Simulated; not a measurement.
# C₆H₁₆Cl₂HfN₂: one molecule under many settings, part 2 of 2

Gaussian basis; the settings change from run to run. The steps go on from the part before.

## 8. r2SCAN/def2-TZVP

This run has unrestricted orbitals, D3(BJ) dispersion.

File in.yaml:

```yaml
crystal:
  periodic: [false, false, false]
  atoms:
    - {symbol: C, position_ang: [0.256848, 2.193233, 2.872447]}
    - {symbol: C, position_ang: [-0.305741, 2.331603, 1.467838]}
    - {symbol: N, position_ang: [-0.563891, 1.066116, 0.795981]}
    - {symbol: C, position_ang: [-1.647296, 0.301869, 1.360408]}
    - {symbol: Hf, position_ang: [0.632506, 0.763245, -0.785632]}
    - {symbol: Cl, position_ang: [0.171152, 2.493260, -2.354853]}
    - {symbol: Cl, position_ang: [2.873392, 0.878681, -0.016307]}
    - {symbol: N, position_ang: [0.059670, -1.012241, -1.540425]}
    - {symbol: C, position_ang: [-1.271591, -0.904741, -2.110005]}
    - {symbol: C, position_ang: [0.607264, -2.341364, -1.681719]}
    - {symbol: C, position_ang: [1.983123, -2.491258, -1.071825]}
    - {symbol: H, position_ang: [-0.444211, 1.684879, 3.537402]}
    - {symbol: H, position_ang: [1.189926, 1.625674, 2.856026]}
    - {symbol: H, position_ang: [0.460940, 3.178240, 3.298404]}
    - {symbol: H, position_ang: [-1.226868, 2.932710, 1.482841]}
    - {symbol: H, position_ang: [0.407466, 2.914757, 0.863290]}
    - {symbol: H, position_ang: [-1.432409, -0.034356, 2.381931]}
    - {symbol: H, position_ang: [-1.834692, -0.588561, 0.758012]}
    - {symbol: H, position_ang: [-2.574293, 0.891678, 1.393985]}
    - {symbol: H, position_ang: [-1.681501, 0.107705, -1.987132]}
    - {symbol: H, position_ang: [-1.270737, -1.114364, -3.187339]}
    - {symbol: H, position_ang: [-1.973279, -1.596605, -1.624760]}
    - {symbol: H, position_ang: [-0.081054, -3.063497, -1.215972]}
    - {symbol: H, position_ang: [0.646295, -2.607622, -2.749119]}
    - {symbol: H, position_ang: [1.972135, -2.267469, -0.001901]}
    - {symbol: H, position_ang: [2.707787, -1.825755, -1.546541]}
    - {symbol: H, position_ang: [2.339057, -3.515816, -1.195018]}
basis:
  gaussian: {orbitals: def2-TZVP}
magnetization: {spin_polarized: true, initial_magnetization: 0}
hamiltonian: {xc: {name: r2SCAN}, dispersion: d3bj}
output: {forces: true}
```

On the command line:

```
$ dft run in.yaml --threads 10 --pin off --events-out ev --progress --plain --max-ram 110592MiB --backend cuda --devices 0, --max-vram 75GiB
```

Log, shortened:

```text
Warning: the engine holds no damping parameters fitted to this dispersion correction and functional, so the run takes those fitted to r2scan beside the three-body term, which d3bj leaves out (hamiltonian.dispersion, under Limitations)
Functional definition: r2SCAN
  name "r2SCAN"
  cite "Furness, Kaplan, Ning, Perdew & Sun, J. Phys. Chem. Lett. 11, 8208 (2020) doi:10.1021/acs.jpclett.0c02405"
  cite "Furness, Kaplan, Ning, Perdew & Sun, J. Phys. Chem. Lett. 11, 9248 (2020) doi:10.1021/acs.jpclett.0c03077"
  parent r2scan
[...]
2951 factors; their error is unknown
[...]
mean field -35819.52090199 eV, -1316.3431138048 hartree, gradient 2.2e-5 eV, S^2 0.000000; 0 other end points of the search recorded, 0 dependent functions left out
[...]
reference -35819.52092361 eV, -1316.3431145992 hartree; 56, 56 occupied and 402, 402 virtual orbitals, 2951 factors
Total energy: -35819.79672978 eV, -1316.3532502891 hartree
[...]
Atom 16 at    -1.432409    -0.034356     2.381931 Å, force     0.003982    -0.008736     0.023553 eV/Å
Atom 17 at    -1.834692    -0.588561     0.758012 Å, force     0.005719    -0.010713    -0.014149 eV/Å
Atom 18 at    -2.574293     0.891678     1.393985 Å, force    -0.026664     0.020554     0.006207 eV/Å
Atom 19 at    -1.681501     0.107705    -1.987132 Å, force     0.006626     0.017904     0.016200 eV/Å
Atom 20 at    -1.270737    -1.114364    -3.187339 Å, force     0.003825    -0.007087    -0.029547 eV/Å
Atom 21 at    -1.973279    -1.596605    -1.624760 Å, force    -0.013625    -0.024145     0.010859 eV/Å
Atom 22 at    -0.081054    -3.063497    -1.215972 Å, force    -0.032218    -0.025663     0.014631 eV/Å
Atom 23 at     0.646295    -2.607622    -2.749119 Å, force    -0.004874    -0.009646    -0.041853 eV/Å
Atom 24 at     1.972135    -2.267469    -0.001901 Å, force    -0.005814     0.010654     0.014509 eV/Å
Atom 25 at     2.707787    -1.825755    -1.546541 Å, force     0.000873     0.011519    -0.006832 eV/Å
Atom 26 at     2.339057    -3.515816    -1.195018 Å, force    -0.001827    -0.004512    -0.001377 eV/Å
Dipole moment:    -0.501130    -0.563633     0.265028 e Å
```

Wall time 3.7 s (1 × H100 with 10 threads of AMD EPYC 7R13, shared host); peak host memory 1.3 GiB.

Largest force 0.185 eV/Å, dipole 3.84 D, ⟨S²⟩ 0.000.

## 9. PBE0-DH/def2-mTZVPP

Options: charge +1, multiplicity 2, density fitting with def2-universal-jkfit, the search for lower states set to full.

in.yaml: that of step 8 with these lines changed.

```diff
@@ -31,5 +31,7 @@
 basis:
-  gaussian: {orbitals: def2-TZVP}
-magnetization: {spin_polarized: true, initial_magnetization: 0}
-hamiltonian: {xc: {name: r2SCAN}, dispersion: d3bj}
+  gaussian: {orbitals: def2-mTZVPP, fitting: {mean_field: def2-universal-jkfit}}
+total_charge: 1
+magnetization: {spin_polarized: true, initial_magnetization: 1}
+hamiltonian: {xc: {name: PBE0-DH}}
+scf: {lower_state_search: full}
 output: {forces: true}
```

Launched as before.

Log, shortened:

```text
Functional definition: PBE0-DH
  name "PBE0-DH"
  cite "Brémond & Adamo, J. Chem. Phys. 135, 024106 (2011) doi:10.1063/1.3604569"
  cite "Perdew, Burke & Ernzerhof, Phys. Rev. Lett. 77, 3865 (1996) doi:10.1103/PhysRevLett.77.3865"
[...]
1375 factors; integrals over basis functions are off by at most 3.9e-1 eV
[...]
mean field -35786.36444686 eV, -1315.1246365532 hartree, gradient 6.1e-6 eV, S^2 0.757932; 11 other end points of the search recorded, 0 dependent functions left out
18 core orbitals not correlated: weight in the atoms' cores, before any rotation towards them, 1.000 or more for the frozen orbitals, at most 0.000 for the correlated occupied ones
reference -35786.36447521 eV, -1315.1246375947 hartree; 38, 37 occupied and 276, 277 virtual orbitals, 1375 factors
second order -61.82841611 eV of doubles, -0.00000000 eV of singles
[...]
Atom 17 at    -1.834692    -0.588561     0.758012 Å, force     0.126888     0.147034     0.052011 eV/Å
Atom 18 at    -2.574293     0.891678     1.393985 Å, force     0.299705     0.113040     0.062195 eV/Å
Atom 19 at    -1.681501     0.107705    -1.987132 Å, force     0.004029    -0.003344    -0.053801 eV/Å
Atom 20 at    -1.270737    -1.114364    -3.187339 Å, force     0.032469     0.074356     0.193081 eV/Å
Atom 21 at    -1.973279    -1.596605    -1.624760 Å, force     0.160071     0.085773    -0.056275 eV/Å
Atom 22 at    -0.081054    -3.063497    -1.215972 Å, force     0.077635     0.192038    -0.068264 eV/Å
Atom 23 at     0.646295    -2.607622    -2.749119 Å, force    -0.034587     0.140021     0.182760 eV/Å
Atom 24 at     1.972135    -2.267469    -0.001901 Å, force    -0.005113    -0.070820    -0.063913 eV/Å
Atom 25 at     2.707787    -1.825755    -1.546541 Å, force    -0.057216    -0.100055     0.000714 eV/Å
Atom 26 at     2.339057    -3.515816    -1.195018 Å, force    -0.052519     0.147199     0.019810 eV/Å
Dipole moment:    -1.188027    -0.281900     1.193556 e Å
```

Wall time 14 s (1 × H100 with 10 threads of AMD EPYC 7R13, shared host); peak host memory 2.1 GiB.

Largest force 4.916 eV/Å, ⟨S²⟩ 0.758.

## 10. r2SCAN50/def2-SVPD

Options: D3(BJ) with three-body dispersion.

in.yaml: that of step 9 with these lines changed.

```diff
@@ -31,7 +31,4 @@
 basis:
-  gaussian: {orbitals: def2-mTZVPP, fitting: {mean_field: def2-universal-jkfit}}
-total_charge: 1
-magnetization: {spin_polarized: true, initial_magnetization: 1}
-hamiltonian: {xc: {name: PBE0-DH}}
-scf: {lower_state_search: full}
+  gaussian: {orbitals: def2-SVPD}
+hamiltonian: {xc: {name: r2SCAN50}, dispersion: d3bjatm}
 output: {forces: true}
```

Launched as before.

Log, shortened:

```text
Functional definition: r2SCAN50
  name "r2SCAN50"
  cite "Bursch, Neugebauer, Ehlert & Grimme, J. Chem. Phys. 156, 134105 (2022) doi:10.1063/5.0086040"
  cite "Furness, Kaplan, Ning, Perdew & Sun, J. Phys. Chem. Lett. 11, 8208 (2020) doi:10.1021/acs.jpclett.0c02405"
  cite "Furness, Kaplan, Ning, Perdew & Sun, J. Phys. Chem. Lett. 11, 9248 (2020) doi:10.1021/acs.jpclett.0c03077"
  parent r2scan
[...]
3676 factors; integrals over basis functions are off by at most 1.1e-3 eV
[...]
mean field -35796.89731527 eV, -1315.5117123277 hartree, gradient 3.8e-5 eV, S^2 0.000000; 0 other end points of the search recorded, 0 dependent functions left out
[...]
reference -35796.89732944 eV, -1315.5117128483 hartree; 56, 56 occupied and 321, 321 virtual orbitals, 3676 factors
Total energy: -35797.25159798 eV, -1315.5247319772 hartree
[...]
Atom 17 at    -1.834692    -0.588561     0.758012 Å, force     0.017488     0.067994     0.044966 eV/Å
Atom 18 at    -2.574293     0.891678     1.393985 Å, force     0.108693    -0.052362    -0.015132 eV/Å
Atom 19 at    -1.681501     0.107705    -1.987132 Å, force     0.042201    -0.073613     0.005225 eV/Å
Atom 20 at    -1.270737    -1.114364    -3.187339 Å, force     0.014349     0.025479     0.110026 eV/Å
Atom 21 at    -1.973279    -1.596605    -1.624760 Å, force     0.075945     0.067364    -0.034923 eV/Å
Atom 22 at    -0.081054    -3.063497    -1.215972 Å, force     0.078636     0.081613    -0.048556 eV/Å
Atom 23 at     0.646295    -2.607622    -2.749119 Å, force    -0.002923     0.033596     0.117221 eV/Å
Atom 24 at     1.972135    -2.267469    -0.001901 Å, force    -0.016261    -0.009645    -0.080229 eV/Å
Atom 25 at     2.707787    -1.825755    -1.546541 Å, force    -0.066662    -0.040619     0.026078 eV/Å
Atom 26 at     2.339057    -3.515816    -1.195018 Å, force    -0.035034     0.090657     0.009055 eV/Å
Dipole moment:    -0.516635    -0.578937     0.269404 e Å
```

It took 2.8 s on 1 × H100 with 10 threads of AMD EPYC 7R13, shared host; peak host memory 1.1 GiB.

Largest force 0.429 eV/Å, dipole 3.95 D.

## 11. All runs side by side

| level | charge | multiplicity | geometry | functions | energy (eV) | time |
| --- | --- | --- | --- | --- | --- | --- |
| B3LYP/def2-mTZVPP | 0 | 1 | relaxed | 332 | -35826.591 | 6 s |
| r2SCAN50/def2-TZVPP | 0 | 1 | relaxed, point charge | 612 | -35887.336 | 16 s |
| HSE06/def2-mTZVPP | 0 | 1 | shaken | 332 | -35798.805 | 6 s |
| CCSD(T)/def2-SVPD | 0 | 1 | scaled | 377 | -35744.134 | 6 min |
| wB97X/def2-SVP | 0 | 1 | scaled | 260 | -35778.074 | 23 s |
| PBE0-DH/x2c-TZVPPall | 0 | 1 | shaken | 653 | -444912.027 | 13 s |
| r2SCAN/def2-TZVP | 0 | 1 | relaxed | 458 | -35819.797 | 3.7 s |
| PBE0-DH/def2-mTZVPP | 1 | 2 | relaxed | 332 | -35794.093 | 14 s |
| r2SCAN50/def2-SVPD | 0 | 1 | relaxed | 377 | -35797.252 | 2.8 s |

## 12. Results

What follows sums up all 2 parts.

```
                                         quantity                      value
                                             runs                          9
                                         quickest  r2SCAN50/def2-SVPD, 2.8 s
                                          slowest   CCSD(T)/def2-SVPD, 6 min
spread of total energies, same state and geometry                    29.3 eV
                  dipole, same state and geometry             3.84 to 3.99 D
```

**Reading.** CCSD(T)/def2-SVPD took 128 times as long as r2SCAN50/def2-SVPD. The jobs differ in tasks and options as well as level. The totals spread over 29 eV; they can't be compared across methods or bases. At the PBE0-D4/def2-TZVP geometry and in the same state, runs without warnings or point charges leave forces up to 0.50 eV/Å (B3LYP/def2-mTZVPP), against 5.6 eV/Å where the atoms were moved. At that geometry and state the dipole changes by 4 % between the lowest and highest value.
